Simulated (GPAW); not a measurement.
CuSn3:

```
Sn Cu
1.0
    -2.23990    2.23990    4.87070
     2.23990   -2.23990    4.87070
     2.23990    2.23990   -4.87070
Sn Cu
3 1
Cartesian
  0.0000 0.0000 4.8707
  2.2399 0.0000 2.4354
  0.0000 2.2399 2.4354
  0.0000 0.0000 0.0000
```

The cell comes from a database or a generator and needn't be the stable form of this composition.

Base run:

```yaml
Program: GPAW 26.7.0
Functional: PBEsol
Potentials_or_basis: PAW data sets generated in the run's folder for this functional
Cutoff: 600 eV
Basis: pw
k_mesh: 6 × 6 × 6
Occupations: fermi-dirac, width 0.05 eV
Spin: no spin polarisation
```

Its results: pressure -4.4 GPa.

The run is repeated on the same cell with these changes: functional from PBEsol to LDA; potentials or basis from PAW data sets generated in the run's folder for this functional to the program's PAW data sets (release 1.2.1) made for this functional. What comes out?

Pressure -6.0 GPa.

Caveats: with these Cu and Au data sets, volumes or pressures lay over 1.5 % or 2 GPa off other programs in two to four cells of ten.

Wall times with 4 atoms in the input: PBEsol band structure, 16 min; LDA band structure, 18 min. They ran on one thread of Intel Xeon at 2.5 GHz (Skylake/Cascade Lake). This isn't a like-for-like benchmark. The hosts were shared, so the times are rough.
